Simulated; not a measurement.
# TaN: In on a Ta site, part 2 of 3

Aim: put In on a Ta site into a supercell of TaN, relax it, and see where its spin, its levels and any extra charge sit.

DFT PBE, scalar-relativistic, plane waves, PAW. The steps go on from the part before.

### 4 The neutral defect

The input, input.yaml:

```yaml
crystal:
  lattice:
    - [7.794, 4.499868, 0.0]
    - [-7.794, 4.499868, 0.0]
    - [0.0, 0.0, 8.733]
  atoms:
    - { symbol: In, position: [0.333391354, 0.3336401844, 0.1664847], spin: 0.2 }
    - { symbol: Ta, position: [0.3334035683, 0.3335190494, 0.5019182581] }
    - { symbol: Ta, position: [0.333323107, 0.3332247245, 0.8310216414] }
    - { symbol: Ta, position: [0.6668898277, 8.53037e-05, 0.1664723985] }
    - { symbol: Ta, position: [0.6669123693, 0.0001600929, 0.500238568] }
    - { symbol: Ta, position: [0.66673305, -6.29148e-05, 0.8328130902] }
    - { symbol: Ta, position: [0.0002701338, 0.6668345613, 0.1664240596] }
    - { symbol: Ta, position: [0.0001877948, 0.6668467021, 0.4995764886] }
    - { symbol: Ta, position: [0.0002607204, 0.6667722854, 0.8333556179] }
    - { symbol: Ta, position: [0.3334250214, 1.0002930507, 0.166534458] }
    - { symbol: Ta, position: [0.333998371, 0.9992306584, 0.5005466093] }
    - { symbol: Ta, position: [0.3339789556, 0.9991828977, 0.8324992756] }
    - { symbol: Ta, position: [0.6667192806, 0.6665207467, 0.1665414621] }
    - { symbol: Ta, position: [0.6677406078, 0.6681908018, 0.5005782613] }
    - { symbol: Ta, position: [0.6676521389, 0.667958945, 0.8323934327] }
    - { symbol: Ta, position: [0.0002496771, 0.3334637864, 0.1664700709] }
    - { symbol: Ta, position: [-0.0013629741, 0.3329449565, 0.50050649] }
    - { symbol: Ta, position: [-0.0013712684, 0.3328403726, 0.8323875511] }
    - { symbol: Ta, position: [-0.0008066552, -0.0006904285, 9.18042e-05] }
    - { symbol: Ta, position: [-0.0007640391, -0.0004130387, 0.3329089034] }
    - { symbol: Ta, position: [-8.7348e-05, -0.000328397, 0.666455822] }
    - { symbol: Ta, position: [0.3337519362, 0.6675729115, -2.29318e-05] }
    - { symbol: Ta, position: [0.3336591196, 0.6677427781, 0.3328700584] }
    - { symbol: Ta, position: [0.3332717675, 0.6669902988, 0.6664915679] }
    - { symbol: Ta, position: [0.6674139, 0.3331679343, 0.0001225947] }
    - { symbol: Ta, position: [0.6674092387, 0.3332818956, 0.3329031181] }
    - { symbol: Ta, position: [0.6671641688, 0.3336004526, 0.6665346432] }
    - { symbol: "N", position: [0.1310523352, 0.8689663937, 2.78969e-05] }
    - { symbol: "N", position: [0.1309832966, 0.8691386273, 0.3328243481] }
    - { symbol: "N", position: [0.1308208808, 0.8685758675, 0.6665405217] }
    - { symbol: "N", position: [0.4686702287, 0.5414637184, -0.0078274472], spin: 0.2 }
    - { symbol: "N", position: [0.4685620468, 0.5417625873, 0.3407102362], spin: 0.2 }
    - { symbol: "N", position: [0.4650907558, 0.5371733202, 0.6665502067] }
    - { symbol: "N", position: [0.7975837475, 0.2021124384, -0.0007301503] }
    - { symbol: "N", position: [0.797496137, 0.2022271566, 0.3336382995] }
    - { symbol: "N", position: [0.7967389994, 0.2019632785, 0.666521535] }
    - { symbol: "N", position: [0.4063979762, 0.1982928209, -0.0076661825], spin: 0.2 }
    - { symbol: "N", position: [0.4064176184, 0.1983322374, 0.340794474], spin: 0.2 }
    - { symbol: "N", position: [0.4055810644, 0.2018587778, 0.6664483732] }
    - { symbol: "N", position: [0.7380484424, 0.8690692583, -0.000689469] }
    - { symbol: "N", position: [0.7380740354, 0.869318442, 0.3336553623] }
    - { symbol: "N", position: [0.7386127591, 0.8699870918, 0.6666207026] }
    - { symbol: "N", position: [0.0715377318, 0.535832675, 5.42287e-05] }
    - { symbol: "N", position: [0.0714732081, 0.5359829958, 0.3328094814] }
    - { symbol: "N", position: [0.0713281379, 0.5361788415, 0.6664625583] }
    - { symbol: "N", position: [0.1250794454, 0.2601955836, -0.0079561569], spin: 0.2 }
    - { symbol: "N", position: [0.1252986181, 0.2605779113, 0.3407473329], spin: 0.2 }
    - { symbol: "N", position: [0.1296660662, 0.2612973553, 0.666331284] }
    - { symbol: "N", position: [0.4646806597, 0.9287483982, -0.0006366792] }
    - { symbol: "N", position: [0.4647689011, 0.9288884177, 0.3337244703] }
    - { symbol: "N", position: [0.4649267226, 0.928236958, 0.666455381] }
    - { symbol: "N", position: [0.7980030319, 0.5953769476, 3.65641e-05] }
    - { symbol: "N", position: [0.7979498957, 0.595468526, 0.332947486] }
    - { symbol: "N", position: [0.798383144, 0.5955266502, 0.6664436683] }
magnetization:
  spin_polarized: true
basis:
  ecutwfc: 420
  fft_grid_basis: typed
kpoints:
  mp_grid: { grid: [3, 3, 2] }
hamiltonian:
  xc: pbe
  pseudopotentials: { kind: paw }
scf:
  occupations: { method: gaussian, width: 0.05 }
output:
  forces: true
  stress: false
  eigenvalues: true
  bader: true
  write_density: true
  volumetric_format: npy
  populations: true
```

Command:

```console
dft run input.yaml --threads 8 --pin off --max-ram 16384MiB --backend cpu --events-out ev --progress --plain --runs-dir out
```

What it wrote:

```text
Warning: RAYON_NUM_THREADS=8 ignored (pool sized by the plan → 8); use --threads N
[... 10 set-up lines as earlier in the session ...]
Crystal: 54 atoms, lattice volume = 612.567 Å³
Basis set: ecut = 420 eV, 11897 PW (Γ), exchange–correlation on 128×128×120 points (8 copies of the dense FFT grid, shifted against one another)
Bands: 298, of which v1, the nominal top of the filled ones, is band 243 counted from 1 (242 counted from 0)
[... 2 set-up lines as earlier in the session ...]
Magnetic group: BNS 1.1 (UNI 1), of the structure as read, at distance tolerance 8.5e-5 Å
k-points: 10 of 18 (time reversal used)
[... 7 set-up lines as earlier in the session ...]
Initial density: superposition of atomic densities (chi_scale 0.1, normalization cell, long waves kept (reshape's long-wave potential 0.06 eV rms))
Starting moments: Σ|m| = 1.4 μB on 7 of 54 sites
[... 2 set-up lines as earlier in the session ...]
SCF iter   1: F=—  HF=-274242.147223 eV  |F-HF|=—  |Δ(HF+E_count)|=         —  Δρ=3.49e-2 (↑3.49e-2 ↓3.45e-2)  dr2=4.60e1  dr2_m=1.11e-1  M=0.020 μB ∫|m|=0.194 μB  β_m=0.30  ethr=3.10e-3  ⟨swp⟩=6.2  Hψ=22145  notcnv=0  defer=296
Mixer restart at iter 1: flushing history
preconditioner: auto → Kerker (q_TF=auto, 2.625 Å⁻¹)  [metal: Δε(μ)=0.043 eV  Ē_g=9.975 eV  σ=0.050 eV  W_gap=0.45  n_scr=198 (ndim 8)  ℏωp=25.0 eV  f_vac=0.000  D(μ)=8.29/eV (n_scr^D=28)]
spin=Collinear: Kerker preconditioning applied to the charge; magnetization (m = ρ↑ − ρ↓) channel mixes plain (no charge-response kernel on spin).
SCF iter   2: F=—  HF=-274246.740018 eV  |F-HF|=—  |Δ(HF+E_count)|=    4.59e0  Δρ=2.25e-2 (↑2.20e-2 ↓2.25e-2)  dr2=1.63e1  dr2_m=5.78e-2  M=0.025 μB ∫|m|=0.156 μB  β_m=0.51  ethr=3.10e-3  ⟨swp⟩=2.1  Hψ=8904  notcnv=0  defer=904
[... 6 lines left out ...]
SCF iter   9: F=—  HF=-274262.159207 eV  |F-HF|=—  |Δ(HF+E_count)|=   3.13e-6  Δρ=1.01e-5 (↑9.60e-6 ↓1.01e-5)  dr2=5.46e-6  dr2_m=1.37e-9  M=-0.000 μB ∫|m|=0.000 μB  β_m=0.90  ethr=8.39e-9  ⟨swp⟩=2.0  Hψ=8742  notcnv=0  defer=974
SCF iter  10: F=—  HF=-274262.159207 eV  |F-HF|=—  |Δ(HF+E_count)|=   6.15e-7  Δρ=3.00e-6 (↑2.97e-6 ↓3.00e-6)  dr2=6.84e-7  dr2_m=1.17e-11  M=-0.000 μB ∫|m|=0.000 μB  β_m=0.94  ethr=1.12e-9  ⟨swp⟩=2.0  Hψ=8376  notcnv=0  defer=974
SCF iter  11: F=-274262.159207 eV  HF=-274262.159207 eV  |F-HF|=4.93e-8  |Δ(HF+E_count)|=   2.93e-8  Δρ=1.63e-6 (↑1.63e-6 ↓1.61e-6)  dr2=7.25e-8  dr2_m=9.60e-12  M=-0.000 μB ∫|m|=0.000 μB  ethr=2.06e-11  ⟨swp⟩=11.5  Hψ=30197  notcnv=0
SCF 1 converged in 11 iterations: F = -274262.159207 eV  dr2 = 7.25e-8
WARN: the starting moments were not kept: the SCF closed with an absolute magnetisation of 7.7e-6 μB, where they sum to 1.4 μB in size (7 sites). That is at most 0.1 of that sum. Measured as dr2_m measures the in/out step, that magnetisation stands 1.9e-12 eV from none, at or under the dr2_threshold of 1.0e-7 eV: it is no larger than a step whose dr2_m would equal this threshold. The system may hold no moment; this SCF shows only that its start led to no more than that. To try another start: raise the starting moments (crystal.atoms[].spin, magnetization.per_species, magnetization.initial_magnetization, or on a non-collinear deck that types none of these the spinor_matrix: blocks that start its atoms; where the total moment is fixed, keep their sum and leave initial_magnetization as it is; typed ones take the place of any that the run laid by itself, positive ones on a crystal's lanthanoids without a Hubbard term where scf.initial_density.shell_occupations: [] is typed) or, if the notice of its spin-set hold's release reads "site moments contracting" or "site moments show no strong build", lengthen the hold (scf.mixing.spin_hold: { on: { confirm: 4 } }). Each may lead to a state that holds a moment. A second SCF, from the converged charge density, with the starting moments and any scf.initial_density.shell_occupations laid on it anew, would have followed, and was not run: the deck does not ask for one (magnetization.retry_lost_moments is false, the default). To let it run, set magnetization.retry_lost_moments: true and run the deck again, where that key's refused combinations let it; where memory then withholds it, that run's warning says so.
SCF converged after 11 iterations
Magnetization: -0.0000 μB (243.0000 up, 243.0000 down)
Absolute magnetization: 0.0000 μB (∫|ρ↑−ρ↓|, with the PAW one-centre terms)
Spin contamination: 0.0000 ħ² per cell (⟨S²⟩ above its minimum at these occupations)
Per-site moments (μB) at R_I (Å): [(-1.9935315982212302e-8, 0.9242823514873498), (-4.9663350976905655e-8, 0.8899192685614626), (-5.0132375999379485e-8, 0.8899922303579615), (-4.618940801733163e-8, 0.8924700190505332), (-1.4319368088713366e-8, 0.889544773751752), (-1.019756137014796e-8, 0.8894367199604007), (-3.9480203543829644e-8, 0.8907917541509921), (-2.3001242723435057e-8, 0.8912640998654228), (-2.174312790353782e-8, 0.8910734851073076), (-2.7265911786069335e-8, 0.8915189117131103), (-4.7793208824029276e-8, 0.8666472215706493), (-4.584348001967672e-8, 0.8668660826581337), (-2.305608434451916e-8, 0.8914995329520331), (-4.487674591120608e-8, 0.8669817511185559), (-4.492434930374342e-8, 0.866372863636261), (-3.066069264982503e-8, 0.8916357744109664), (-4.462296547938057e-8, 0.8664976155462139), (-4.515909008873533e-8, 0.8663053201072017), (-6.921490072316859e-8, 0.83942643431784), (-7.122028918104527e-8, 0.8396472268430877), (-5.8186116230379707e-8, 0.8400935437745546), (-7.346041197979429e-8, 0.8396895843117569), (-6.982824819026924e-8, 0.8393845451508153), (-5.2867532744234677e-8, 0.839923282289856), (-7.415398724247063e-8, 0.839798162669664), (-7.174261096612754e-8, 0.8395829915741573), (-5.582702949486661e-8, 0.839811851623347), (3.870486204393024e-8, 0.8429912528047366), (3.692098303007903e-8, 0.8429691364767063), (5.991972654095994e-8, 0.8423494224892508), (4.1323471801530717e-7, 0.839839893842714), (4.13342740989685e-7, 0.8393845451508153), (1.3573263366636e-8, 0.84117440954559), (2.5916393892886773e-8, 0.8398532365990602), (2.7861922995576887e-8, 0.8395829915741573), (4.6415409915958953e-8, 0.839811851623347), (4.111749670072241e-7, 0.839798162669664), (4.121858619641816e-7, 0.839738788461421), (1.2147221456071734e-8, 0.8410036746642329), (2.503183283332563e-8, 0.8395930127125519), (2.996043686043575e-8, 0.8396472268430877), (5.2877969123060036e-8, 0.8400935437745546), (3.490158475472748e-8, 0.8430285452303776), (3.391517106985385e-8, 0.8429379236745282), (5.454731165177449e-8, 0.8421555349188944), (4.0817226126733914e-7, 0.83942643431784), (4.0939208546127687e-7, 0.8397286686606857), (1.3056944961459046e-8, 0.8411426498177604), (2.5001853695454483e-8, 0.8396895843117569), (2.3652307059875992e-8, 0.8395977683659924), (4.581161892201084e-8, 0.839923282289856), (3.7678606099564014e-8, 0.8430107613792204), (3.281247759485173e-8, 0.8429390836910594), (5.4426182615337354e-8, 0.8420998732473791)]
Free energy (F): -274262.159207 eV
Harris-Foulkes:  -274262.159207 eV  (|F-HF|=4.93e-8)
Internal energy: -274262.151843 eV  (E = F + TS)
E sigma→0 (E₀):  -274262.155525 eV
Entropy (-TS):   -0.007364 eV (-0.136 meV/atom)
Fermi energy:    19.484058 eV
--- Per-component energies (eV) ---
  E_band       = -1801.177840
  E_kinetic    = 13377.397716
  E_local      = -18593.886840  (includes V_loc(G=0)·N_el)
  E_nonlocal   = 1982.981337
  E_hartree    = 6366.105095
  E_xc         = -7550.836618
  E_vxc        = -7513.285147  (∫ρ·V_xc dr)
  E_paw        = -225923.577023  (= ΣΔE_a)
  E_vpaw       = -3786.605579  (= ΣTr[D̂ρ^β])
  E_aug_tail   = 0.007500  (compensation charges beyond the density's cutoff)
  E_ewald      = -43920.343010
  E_smearing   = -0.007364  (= −TS)
  E_closure    = 0.000000  (closes the sum)
  Σ components = -274262.159207   (vs F -274262.159207, Δ=0.00e0)
--- Forces (eV/Å), atoms counted from 1 ---
  atom   1  In     0.01065931    -0.01000542    -0.00308262
  atom   2  Ta     0.00987062     0.00436270     0.03981685
  atom   3  Ta    -0.01045219     0.01570689    -0.04224975
  atom   4  Ta    -0.01456750    -0.01546308     0.00403802
  atom   5  Ta    -0.00737475    -0.01885432     0.01766960
  atom   6  Ta    -0.00916970     0.00810581    -0.02261341
  atom   7  Ta    -0.01266856    -0.01572801     0.00835534
  atom   8  Ta    -0.00045657    -0.00269895     0.01579725
  atom   9  Ta    -0.00982284    -0.01335685    -0.01818872
  atom  10  Ta    -0.01695029    -0.01475694    -0.00468687
  atom  11  Ta    -0.02003144     0.00165461     0.01001249
  atom  12  Ta    -0.01272906     0.00920442    -0.01926461
  atom  13  Ta     0.02125944    -0.00193578    -0.01450019
  atom  14  Ta    -0.00033811    -0.01701870     0.00018938
  atom  15  Ta     0.00537067     0.00492744     0.00525753
  atom  16  Ta    -0.00830964     0.02932446    -0.00813394
  atom  17  Ta     0.00231633     0.02110924     0.00807167
  atom  18  Ta     0.00749997     0.02035197    -0.01142672
  atom  19  Ta     0.00092271     0.00326649    -0.02293131
  atom  20  Ta     0.01708407    -0.00648329     0.01264300
  atom  21  Ta     0.01259332     0.02552387     0.00312976
  atom  22  Ta    -0.00852203    -0.00257029    -0.00436772
  atom  23  Ta     0.00245493    -0.00107873     0.01701881
  atom  24  Ta     0.02579741    -0.02420056    -0.00204367
  atom  25  Ta     0.00227256     0.00422203    -0.02053381
  atom  26  Ta     0.00360241    -0.00347072     0.01537775
  atom  27  Ta    -0.03243300    -0.00448620    -0.00516165
  atom  28  N     -0.00127652    -0.00463488     0.01065394
  atom  29  N      0.01376134    -0.00978310     0.00771111
  atom  30  N     -0.01441905    -0.00668719    -0.00790176
  atom  31  N     -0.02288347    -0.01158538    -0.00380991
  atom  32  N      0.01032274    -0.00633361     0.02032655
  atom  33  N      0.00768296     0.02058935    -0.01030661
  atom  34  N     -0.00270390    -0.00421940     0.00636354
  atom  35  N      0.01663865     0.00587177    -0.00019200
  atom  36  N     -0.02681036     0.00183524    -0.00110311
  atom  37  N      0.00631906     0.01217456    -0.01394879
  atom  38  N     -0.00313405     0.01880452     0.00022226
  atom  39  N      0.02592704    -0.03058367     0.00416414
  atom  40  N     -0.01674970     0.00104321     0.00216121
  atom  41  N      0.00272074    -0.00296133     0.00269943
  atom  42  N      0.02202934     0.03736277    -0.01495874
  atom  43  N     -0.00874042     0.00539240    -0.00037233
  atom  44  N     -0.00028797    -0.00114788     0.00577178
  atom  45  N      0.00326585     0.00382096    -0.00166342
  atom  46  N      0.01442315     0.01003500     0.01185154
  atom  47  N      0.01771917    -0.01528184     0.00634165
  atom  48  N     -0.02955207    -0.01193798     0.01783892
  atom  49  N     -0.00035085     0.00946195     0.00033292
  atom  50  N     -0.00316755     0.00463092    -0.01060079
  atom  51  N      0.01623631    -0.02963586     0.00590698
  atom  52  N      0.00342732     0.00124417     0.00674011
  atom  53  N      0.00815673     0.00599966    -0.00721779
  atom  54  N      0.00357756     0.00086543     0.00479664
  max |Σ_I F_I| component: 1.01e-5 eV/Å
--- Band table (eV; the first three rows and the last of 20) ---
[... 4 lines left out ...]
--- Löwdin populations: 54 sites ---
  site symbol       q [e]    m [muB]
     0     In     12.3762    -0.0000
     1     Ta     12.1090    -0.0000
     2     Ta     12.1091    -0.0000
     3     Ta     12.1514    -0.0000
     4     Ta     12.1504    -0.0000
     5     Ta     12.1504    -0.0000
     6     Ta     12.1345    -0.0000
     7     Ta     12.1496    -0.0000
     8     Ta     12.1496    -0.0000
     9     Ta     12.1256    -0.0000
    10     Ta     12.1308    -0.0000
    11     Ta     12.1311    -0.0000
    12     Ta     12.1258    -0.0000
    13     Ta     12.1312    -0.0000
    14     Ta     12.1306    -0.0000
    15     Ta     12.1260    -0.0000
    16     Ta     12.1312    -0.0000
    17     Ta     12.1308    -0.0000
    18     Ta     12.3571    -0.0000
    19     Ta     12.3573    -0.0000
    20     Ta     12.3834    -0.0000
    21     Ta     12.3572    -0.0000
    22     Ta     12.3570    -0.0000
    23     Ta     12.3833    -0.0000
    24     Ta     12.3572    -0.0000
    25     Ta     12.3572    -0.0000
    26     Ta     12.3832    -0.0000
    27      N      5.6810     0.0000
    28      N      5.6811     0.0000
    29      N      5.6857     0.0000
    30      N      5.7142     0.0000
    31      N      5.7140     0.0000
    32      N      5.6774     0.0000
    33      N      5.6798     0.0000
    34      N      5.6797     0.0000
    35      N      5.6789     0.0000
    36      N      5.7140     0.0000
    37      N      5.7140     0.0000
    38      N      5.6774     0.0000
    39      N      5.6799     0.0000
    40      N      5.6797     0.0000
    41      N      5.6789     0.0000
    42      N      5.6810     0.0000
    43      N      5.6811     0.0000
    44      N      5.6857     0.0000
    45      N      5.7137     0.0000
    46      N      5.7139     0.0000
    47      N      5.6774     0.0000
    48      N      5.6798     0.0000
    49      N      5.6799     0.0000
    50      N      5.6789     0.0000
    51      N      5.6812     0.0000
    52      N      5.6811     0.0000
    53      N      5.6856     0.0000
  spilling = 0.005121 (of n_electrons = 486.000000)
--- Bader charges: 54 sites ---
  site symbol  charge [e]  shift [e]    m [muB]
     0     In      1.5252     0.0008     0.0000
     1     Ta      1.9033     0.0001     0.0000
     2     Ta      1.9030     0.0001     0.0000
     3     Ta      1.8334     0.0000     0.0000
     4     Ta      1.8394     0.0002     0.0000
     5     Ta      1.8398     0.0002     0.0000
     6     Ta      1.8662     0.0001     0.0000
     7     Ta      1.8554     0.0001     0.0000
     8     Ta      1.8555     0.0001     0.0000
     9     Ta      1.8463     0.0002     0.0000
    10     Ta      1.8908     0.0005     0.0000
    11     Ta      1.8900     0.0005     0.0000
    12     Ta      1.8457     0.0002     0.0000
    13     Ta      1.8896     0.0005     0.0000
    14     Ta      1.8917     0.0005     0.0000
    15     Ta      1.8453     0.0002     0.0000
    16     Ta      1.8901     0.0005     0.0000
    17     Ta      1.8908     0.0005     0.0000
    18     Ta      1.2941     0.0028     0.0000
    19     Ta      1.2938     0.0027     0.0000
    20     Ta      1.2571     0.0027     0.0000
    21     Ta      1.2934     0.0027     0.0000
    22     Ta      1.2940     0.0028     0.0000
    23     Ta      1.2579     0.0027     0.0000
    24     Ta      1.2934     0.0027     0.0000
    25     Ta      1.2938     0.0027     0.0000
    26     Ta      1.2580     0.0027     0.0000
    27      N     -1.6662     0.0008     0.0000
    28      N     -1.6660     0.0008     0.0000
    29      N     -1.6682     0.0009     0.0000
    30      N     -1.6440     0.0011     0.0000
    31      N     -1.6439     0.0011     0.0000
    32      N     -1.6649     0.0010     0.0000
    33      N     -1.6623     0.0010     0.0000
    34      N     -1.6621     0.0010     0.0000
    35      N     -1.6681     0.0011     0.0000
    36      N     -1.6439     0.0011     0.0000
    37      N     -1.6440     0.0011     0.0000
    38      N     -1.6649     0.0010     0.0000
    39      N     -1.6622     0.0010     0.0000
    40      N     -1.6623     0.0010     0.0000
    41      N     -1.6682     0.0011     0.0000
    42      N     -1.6661     0.0008     0.0000
    43      N     -1.6662     0.0008     0.0000
    44      N     -1.6682     0.0009     0.0000
    45      N     -1.6438     0.0011     0.0000
    46      N     -1.6440     0.0011     0.0000
    47      N     -1.6648     0.0010     0.0000
    48      N     -1.6622     0.0010     0.0000
    49      N     -1.6621     0.0010     0.0000
    50      N     -1.6680     0.0011     0.0000
    51      N     -1.6661     0.0008     0.0000
    52      N     -1.6662     0.0008     0.0000
    53      N     -1.6681     0.0009     0.0000
  estimated error of the sums over rays = 9.9e-4 e
```

Wall time 4.4 min (8 threads of Arm Neoverse V2, shared host); peak memory 7.7 GiB.

Density of the defect cell less that of the perfect one in a lattice plane of the grid's cell (edges 9.00 and 8.73 Å, at 0.333 of the third edge), which holds In and Ta.

Values in e/Å³, 12 rows by 12 columns:
```
-0.08  0.03  0.08 -0.02 -0.18 -0.03  0.00 -0.02 -0.01  0.02  0.00  0.00
 0.00 -0.08  0.00 -0.01  0.00  0.00  0.00  0.00 -0.01  0.00  0.00  0.08
 0.06  0.00 -0.01  0.03  0.19  0.03  0.00 -0.01 -0.01  0.00  0.00  0.04
 0.00  0.01 -0.03 -0.01  0.03  0.00  0.00 -0.02  0.00  0.03  0.00  0.00
 0.02 -0.01  0.00  0.03  0.14  0.03  0.00  0.00  0.00  0.01  0.00  0.03
 0.01 -0.09  0.00 -0.01  0.01 -0.01  0.00 -0.01 -0.01  0.00  0.00  0.08
-0.05  0.03  0.07 -0.02 -0.15 -0.02  0.00 -0.02 -0.03  0.02  0.00  0.01
-0.01  0.05 -0.09 -0.09 -0.07 -0.06 -0.03 -0.06  0.00  0.05  0.00  0.00
-0.04 -0.01 -0.11 -0.15 -0.57 -0.08 -0.04  0.00  0.03  0.02  0.00  0.00
 0.00  0.01 -0.05 -0.33  9.27 -0.38 -0.04  0.00  0.00  0.00  0.00 -0.01
-0.01  0.00 -0.12 -0.15 -0.36 -0.09 -0.04 -0.01  0.00  0.01  0.00  0.00
-0.01  0.04 -0.11 -0.10 -0.07 -0.06 -0.03 -0.06  0.00  0.06  0.00  0.00
```
Columns run along the first of these edges and rows up along the second, over one cell in 12 and 12 even steps from the bottom left corner. Atoms in the plane (fractional): In at (0.33, 0.17), Ta at (0.33, 0.50), Ta at (0.33, 0.83), Ta at (0.00, 0.17), Ta at (1.00, 0.50), Ta at (1.00, 0.83), Ta at (0.67, 0.00), Ta at (0.67, 0.33), Ta at (0.67, 0.67).

(Continued in part 3 of 3.)
